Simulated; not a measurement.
# CH₃Cl₃SSn: a spread of methods and bases

Aim: run CH₃Cl₃SSn under a spread of inputs, and see what each costs and gives.

Method: the settings change from run to run; program: unnamed code, Gaussian basis.

## (1) The geometry

The structure was relaxed beforehand with PBE0-D4 in a triple-zeta def2 set. Sn takes a core potential in def2 sets; no spin-orbit term is included.

9 atoms, charge 0, spin multiplicity 1.

Atoms are counted from 1 here; the program's logs count them from 0.

Bond lengths: C1–S2 1.820 Å, C1–H7 1.089 Å, C1–H8 1.089 Å, C1–H9 1.090 Å, S2–Sn3 2.357 Å, Sn3–Cl4 2.309 Å, Sn3–Cl5 2.296 Å, Sn3–Cl6 2.309 Å. Angles: S2–C1–H7 111.3°, S2–C1–H8 111.3°, S2–C1–H9 105.3°, H7–C1–H8 110.7°, H7–C1–H9 109.0°, H8–C1–H9 109.0°, C1–S2–Sn3 98.3°, S2–Sn3–Cl4 111.5°, S2–Sn3–Cl5 110.8°, S2–Sn3–Cl6 111.5°, Cl4–Sn3–Cl5 108.9°, Cl4–Sn3–Cl6 105.2°, Cl5–Sn3–Cl6 108.9°.

## (2) wB97/ANO-RCC-VTZP

Set apart from the defaults: the search for lower states set to full.

in.yaml reads:

```yaml
crystal:
  periodic: [false, false, false]
  atoms:
    - {symbol: C, position_ang: [0.060398, -1.480599, 0.814738]}
    - {symbol: S, position_ang: [1.341451, -0.671547, -0.193898]}
    - {symbol: Sn, position_ang: [0.138555, 1.268107, -0.780526]}
    - {symbol: Cl, position_ang: [-1.814687, 0.745988, -1.895177]}
    - {symbol: Cl, position_ang: [1.408227, 2.642840, -2.111445]}
    - {symbol: Cl, position_ang: [-0.527938, 2.447360, 1.089046]}
    - {symbol: H, position_ang: [-0.200342, -0.876940, 1.682805]}
    - {symbol: H, position_ang: [-0.825328, -1.707028, 0.223014]}
    - {symbol: H, position_ang: [0.508263, -2.414582, 1.154144]}
basis:
  gaussian: {orbitals: ANO-RCC-VTZP}
hamiltonian: {xc: {name: wB97}}
scf: {lower_state_search: full}
```

Started as:

```console
dft run in.yaml --threads 4 --pin off --events-out ev --progress --plain --max-ram 11315MiB
```

The log of the run:

```text
Functional definition: wB97
  name "wB97"
  cite "Chai & Head-Gordon, J. Chem. Phys. 128, 084106 (2008) doi:10.1063/1.2834918"
  cite "Becke, J. Chem. Phys. 107, 8554 (1997) doi:10.1063/1.475007"
  parameter omega = 0.4/bohr
  parameter cx1 = 1.13116
  parameter cx2 = -2.74915
  parameter cx3 = 12.0900
  parameter cx4 = -5.71642
  parameter css1 = -2.55352
  parameter css2 = 11.8926
  parameter css3 = -26.9452
  parameter css4 = 17.0927
  parameter cos1 = 3.99051
  parameter cos2 = -17.0066
  parameter cos3 = 1.07292
  parameter cos4 = 8.88211
  # The coefficients of nought are those of the uniform gas.
  exchange = spin_sum(e_x_unif_sr(omega)*poly(b97_u_x, 1, cx1, cx2, cx3, cx4)) + exact_x_lr(omega)
  correlation = spin_sum(e_c_pw_same_spin*poly(b97_u_same, 1, css1, css2, css3, css4))
      + integral(e_c_pw_opposite_spin*poly(b97_u_opposite, 1, cos1, cos2, cos3, cos4))
2345 factors; their error is unknown
608 factors; integrals over basis functions are off by at most 1.6e-5 eV
mean field evaluation 1: about -217727.5995 eV, gradient 3.2e1 eV
mean field evaluation 2: about -217728.7915 eV, gradient 2.8e1 eV
mean field evaluation 4: about -217730.3823 eV, gradient 1.2e0 eV
mean field evaluation 8: about -217730.3877 eV, gradient 3.4e-2 eV
mean field evaluation 16: about -217730.3207 eV, gradient 3.0e-5 eV
mean field -217730.32067508 eV, -8001.4417018971 hartree, gradient 3.0e-5 eV, S^2 0.000000; 0 other end points of the search recorded, 0 dependent functions left out
reference -217730.32065395 eV, -8001.4417011206 hartree; 63, 63 occupied and 213, 213 virtual orbitals, 2345 factors
Total energy: -217730.32065395 eV, -8001.4417011206 hartree
Relativity: scalar
```

Run time: 32 s. Hardware: 4 threads of Arm Neoverse V2, shared host; peak memory 1.3 GiB.

## (3) PBE/def2-SVPD

Options: atoms shaken by 0.03 Å, D4 dispersion.

in.yaml reads:

```yaml
crystal:
  periodic: [false, false, false]
  atoms:
    - {symbol: C, position_ang: [0.008179, -1.481950, 0.842411]}
    - {symbol: S, position_ang: [1.338950, -0.685422, -0.241185]}
    - {symbol: Sn, position_ang: [0.161068, 1.243705, -0.857263]}
    - {symbol: Cl, position_ang: [-1.774642, 0.777627, -1.930425]}
    - {symbol: Cl, position_ang: [1.450905, 2.644325, -2.052867]}
    - {symbol: Cl, position_ang: [-0.567822, 2.502364, 1.012445]}
    - {symbol: H, position_ang: [-0.214117, -0.834925, 1.698946]}
    - {symbol: H, position_ang: [-0.841763, -1.678435, 0.238272]}
    - {symbol: H, position_ang: [0.483732, -2.446695, 1.195475]}
basis:
  gaussian: {orbitals: def2-SVPD}
hamiltonian: {xc: {name: PBE}, dispersion: d4}
output: {forces: true}
```

The command is unchanged.

The log of the run (excerpt; [...] marks lines left out):

```text
Functional definition: PBE
  name "PBE"
  cite "Perdew, Burke & Ernzerhof, Phys. Rev. Lett. 77, 3865 (1996) doi:10.1103/PhysRevLett.77.3865"
  parent pbe
[...]
1812 factors; their error is unknown
[...]
mean field -55287.93687726 eV, -2031.7942047297 hartree, gradient 4.9e-5 eV, S^2 0.000000; 0 other end points of the search recorded, 0 dependent functions left out
[...]
reference -55287.93693659 eV, -2031.7942069101 hartree; 49, 49 occupied and 135, 135 virtual orbitals, 1812 factors
Total energy: -55288.30949868 eV, -2031.8078983143 hartree
Atom 0 at     0.008179    -1.481950     0.842411 Å, force     2.169933    -0.191301     0.408127 eV/Å
Atom 1 at     1.338950    -0.685422    -0.241185 Å, force     0.090405    -0.957153     0.616871 eV/Å
Atom 2 at     0.161068     1.243705    -0.857263 Å, force     0.008059    -0.023532     1.551864 eV/Å
Atom 3 at    -1.774642     0.777627    -1.930425 Å, force    -1.494317    -0.391099    -0.901373 eV/Å
Atom 4 at     1.450905     2.644325    -2.052867 Å, force     1.079534     1.099444    -1.073414 eV/Å
Atom 5 at    -0.567822     2.502364     1.012445 Å, force    -0.036356     0.023924     0.193987 eV/Å
Atom 6 at    -0.214117    -0.834925     1.698946 Å, force    -0.092074     0.104481     0.198605 eV/Å
Atom 7 at    -0.841763    -1.678435     0.238272 Å, force    -1.316747    -0.370965    -0.743055 eV/Å
Atom 8 at     0.483732    -2.446695     1.195475 Å, force    -0.408436     0.706200    -0.251612 eV/Å
Dipole moment:     0.028113    -0.574571     0.179338 e Å
```

Run time: 3.2 s. Hardware: 4 threads of Arm Neoverse V2, shared host; peak memory 0.32 GiB.

Largest force 2.216 eV/Å, dipole 2.89 D.

## (4) MP2/ANO-RCC-VTZP

Options: charge +1, multiplicity 2, restricted open-shell orbitals, high accuracy.

in.yaml reads:

```yaml
crystal:
  periodic: [false, false, false]
  atoms:
    - {symbol: C, position_ang: [0.060398, -1.480599, 0.814738]}
    - {symbol: S, position_ang: [1.341451, -0.671547, -0.193898]}
    - {symbol: Sn, position_ang: [0.138555, 1.268107, -0.780526]}
    - {symbol: Cl, position_ang: [-1.814687, 0.745988, -1.895177]}
    - {symbol: Cl, position_ang: [1.408227, 2.642840, -2.111445]}
    - {symbol: Cl, position_ang: [-0.527938, 2.447360, 1.089046]}
    - {symbol: H, position_ang: [-0.200342, -0.876940, 1.682805]}
    - {symbol: H, position_ang: [-0.825328, -1.707028, 0.223014]}
    - {symbol: H, position_ang: [0.508263, -2.414582, 1.154144]}
basis:
  gaussian: {orbitals: ANO-RCC-VTZP}
total_charge: 1
magnetization: {spin_polarized: false, initial_magnetization: 1}
hamiltonian: {xc: {name: HF}}
correlation: {method: mp2}
accuracy: high
```

Same command.

The log of the run (excerpt; [...] marks lines left out):

```text
Functional definition: HF
  name "HF"
  cite "Fock, Z. Phys. 61, 126 (1930) doi:10.1007/BF01340294"
  parent pbe
[...]
5084 factors; integrals over basis functions are off by at most 4.9e-9 eV
[...]
mean field -217545.48534776 eV, -7994.6491289042 hartree, gradient 1.2e-8 eV, S^2 0.750000; 2 other end points of the search recorded, 0 dependent functions left out
39 core orbitals not correlated: weight in the atoms' cores, before any rotation towards them, 1.000 or more for the frozen orbitals, at most 0.000 for the correlated occupied ones
reference -217545.48534776 eV, -7994.6491289042 hartree; 24, 23 occupied and 213, 214 virtual orbitals, 5084 factors
second order -37.92404027 eV of doubles, -0.09522375 eV of singles
Total energy: -217583.50461179 eV, -7996.0463110866 hartree
Relativity: scalar
```

It took 3.3 min on 4 threads of Arm Neoverse V2, shared host; peak memory 3.7 GiB.

## (5) RPBE/def2-mTZVP

Options: unrestricted orbitals, atoms shaken by 0.08 Å.

in.yaml reads:

```yaml
crystal:
  periodic: [false, false, false]
  atoms:
    - {symbol: C, position_ang: [0.080615, -1.348644, 0.804557]}
    - {symbol: S, position_ang: [1.439249, -0.500914, -0.152708]}
    - {symbol: Sn, position_ang: [0.234747, 1.041946, -0.810133]}
    - {symbol: Cl, position_ang: [-1.774497, 0.702168, -1.832400]}
    - {symbol: Cl, position_ang: [1.469480, 2.667680, -2.191967]}
    - {symbol: Cl, position_ang: [-0.612046, 2.377676, 1.146028]}
    - {symbol: H, position_ang: [-0.166805, -0.844866, 1.568221]}
    - {symbol: H, position_ang: [-0.755946, -1.607263, 0.222524]}
    - {symbol: H, position_ang: [0.460114, -2.403973, 1.142799]}
basis:
  gaussian: {orbitals: def2-mTZVP}
magnetization: {spin_polarized: true, initial_magnetization: 0}
hamiltonian: {xc: {name: RPBE}}
output: {forces: true}
```

Launched as before.

The log of the run (excerpt; [...] marks lines left out):

```text
Functional definition: RPBE
  name "RPBE"
  cite "Hammer, Hansen & Nørskov, Phys. Rev. B 59, 7413 (1999) doi:10.1103/PhysRevB.59.7413"
  cite "Perdew, Burke & Ernzerhof, Phys. Rev. Lett. 77, 3865 (1996) doi:10.1103/PhysRevLett.77.3865"
[...]
1606 factors; their error is unknown
[...]
mean field -55321.27073582 eV, -2033.0192014374 hartree, gradient 1.4e-5 eV, S^2 0.000000; 0 other end points of the search recorded, 0 dependent functions left out
[...]
reference -55321.27078544 eV, -2033.0192032607 hartree; 49, 49 occupied and 103, 103 virtual orbitals, 1606 factors
Total energy: -55321.27078544 eV, -2033.0192032607 hartree
Atom 0 at     0.080615    -1.348644     0.804557 Å, force     3.396610    -5.964998    -4.173462 eV/Å
Atom 1 at     1.439249    -0.500914    -0.152708 Å, force     4.418768    -6.162736     2.419604 eV/Å
Atom 2 at     0.234747     1.041946    -0.810133 Å, force    -3.494642     8.023477    -1.718395 eV/Å
Atom 3 at    -1.774497     0.702168    -1.832400 Å, force    -1.024016    -0.386617    -0.690130 eV/Å
Atom 4 at     1.469480     2.667680    -2.191967 Å, force    -0.437988    -0.750060     0.528296 eV/Å
Atom 5 at    -0.612046     2.377676     1.146028 Å, force     0.413642    -0.558571    -0.733496 eV/Å
Atom 6 at    -0.166805    -0.844866     1.568221 Å, force    -1.823258     4.039498     6.020156 eV/Å
Atom 7 at    -0.755946    -1.607263     0.222524 Å, force    -1.315763    -0.034316    -1.206566 eV/Å
Atom 8 at     0.460114    -2.403973     1.142799 Å, force    -0.133353     1.794323    -0.446008 eV/Å
Dipole moment:     0.094723    -1.042637     0.224745 e Å
```

Run time: 4 s. Hardware: 4 threads of Arm Neoverse V2, shared host; peak memory 0.29 GiB.

Largest force 8.919 eV/Å, dipole 5.14 D, ⟨S²⟩ 0.000.

## (6) wB97/x2c-TZVPPall

This run has unrestricted orbitals, relativity set to scalar.

in.yaml reads:

```yaml
crystal:
  periodic: [false, false, false]
  atoms:
    - {symbol: C, position_ang: [0.060398, -1.480599, 0.814738]}
    - {symbol: S, position_ang: [1.341451, -0.671547, -0.193898]}
    - {symbol: Sn, position_ang: [0.138555, 1.268107, -0.780526]}
    - {symbol: Cl, position_ang: [-1.814687, 0.745988, -1.895177]}
    - {symbol: Cl, position_ang: [1.408227, 2.642840, -2.111445]}
    - {symbol: Cl, position_ang: [-0.527938, 2.447360, 1.089046]}
    - {symbol: H, position_ang: [-0.200342, -0.876940, 1.682805]}
    - {symbol: H, position_ang: [-0.825328, -1.707028, 0.223014]}
    - {symbol: H, position_ang: [0.508263, -2.414582, 1.154144]}
basis:
  gaussian: {orbitals: x2c-TZVPPall}
magnetization: {spin_polarized: true, initial_magnetization: 0}
hamiltonian: {xc: {name: wB97}, pseudopotentials: {relativity: scalar}}
output: {forces: true}
```

The command is unchanged.

The log of the run (excerpt; [...] marks lines left out):

```text
Functional definition: wB97
  name "wB97"
  cite "Chai & Head-Gordon, J. Chem. Phys. 128, 084106 (2008) doi:10.1063/1.2834918"
  cite "Becke, J. Chem. Phys. 107, 8554 (1997) doi:10.1063/1.475007"
[...]
  # The coefficients of nought are those of the uniform gas.
[...]
      + integral(e_c_pw_opposite_spin*poly(b97_u_opposite, 1, cos1, cos2, cos3, cos4))
2108 factors; their error is unknown
454 factors; integrals over basis functions are off by at most 2.2e-5 eV
[...]
mean field -217732.91939690 eV, -8001.5372031627 hartree, gradient 7.7e-5 eV, S^2 0.000000; 0 other end points of the search recorded, 0 dependent functions left out
[...]
reference -217732.91938618 eV, -8001.5372027687 hartree; 63, 63 occupied and 238, 238 virtual orbitals, 2108 factors
Total energy: -217732.91938618 eV, -8001.5372027687 hartree
Relativity: scalar
Atom 0 at     0.060398    -1.480599     0.814738 Å, force     0.134675     0.033153    -0.076464 eV/Å
Atom 1 at     1.341451    -0.671547    -0.193898 Å, force    -0.231334     0.206460    -0.018315 eV/Å
Atom 2 at     0.138555     1.268107    -0.780526 Å, force     0.011093    -0.040490     0.018383 eV/Å
Atom 3 at    -1.814687     0.745988    -1.895177 Å, force     0.202241     0.046810     0.115475 eV/Å
Atom 4 at     1.408227     2.642840    -2.111445 Å, force    -0.129709    -0.134334     0.132550 eV/Å
Atom 5 at    -0.527938     2.447360     1.089046 Å, force     0.071224    -0.126352    -0.188271 eV/Å
Atom 6 at    -0.200342    -0.876940     1.682805 Å, force    -0.008882     0.001770     0.005117 eV/Å
Atom 7 at    -0.825328    -1.707028     0.223014 Å, force    -0.010316     0.000167     0.002153 eV/Å
Atom 8 at     0.508263    -2.414582     1.154144 Å, force    -0.038993     0.012815     0.009373 eV/Å
Dipole moment:     0.008899    -0.488224     0.273534 e Å
```

It took 27 s on 4 threads of Arm Neoverse V2, shared host; peak memory 1.3 GiB.

Largest force 0.311 eV/Å, dipole 2.69 D, ⟨S²⟩ 0.000.

(Part 1 of 2 ends here.)
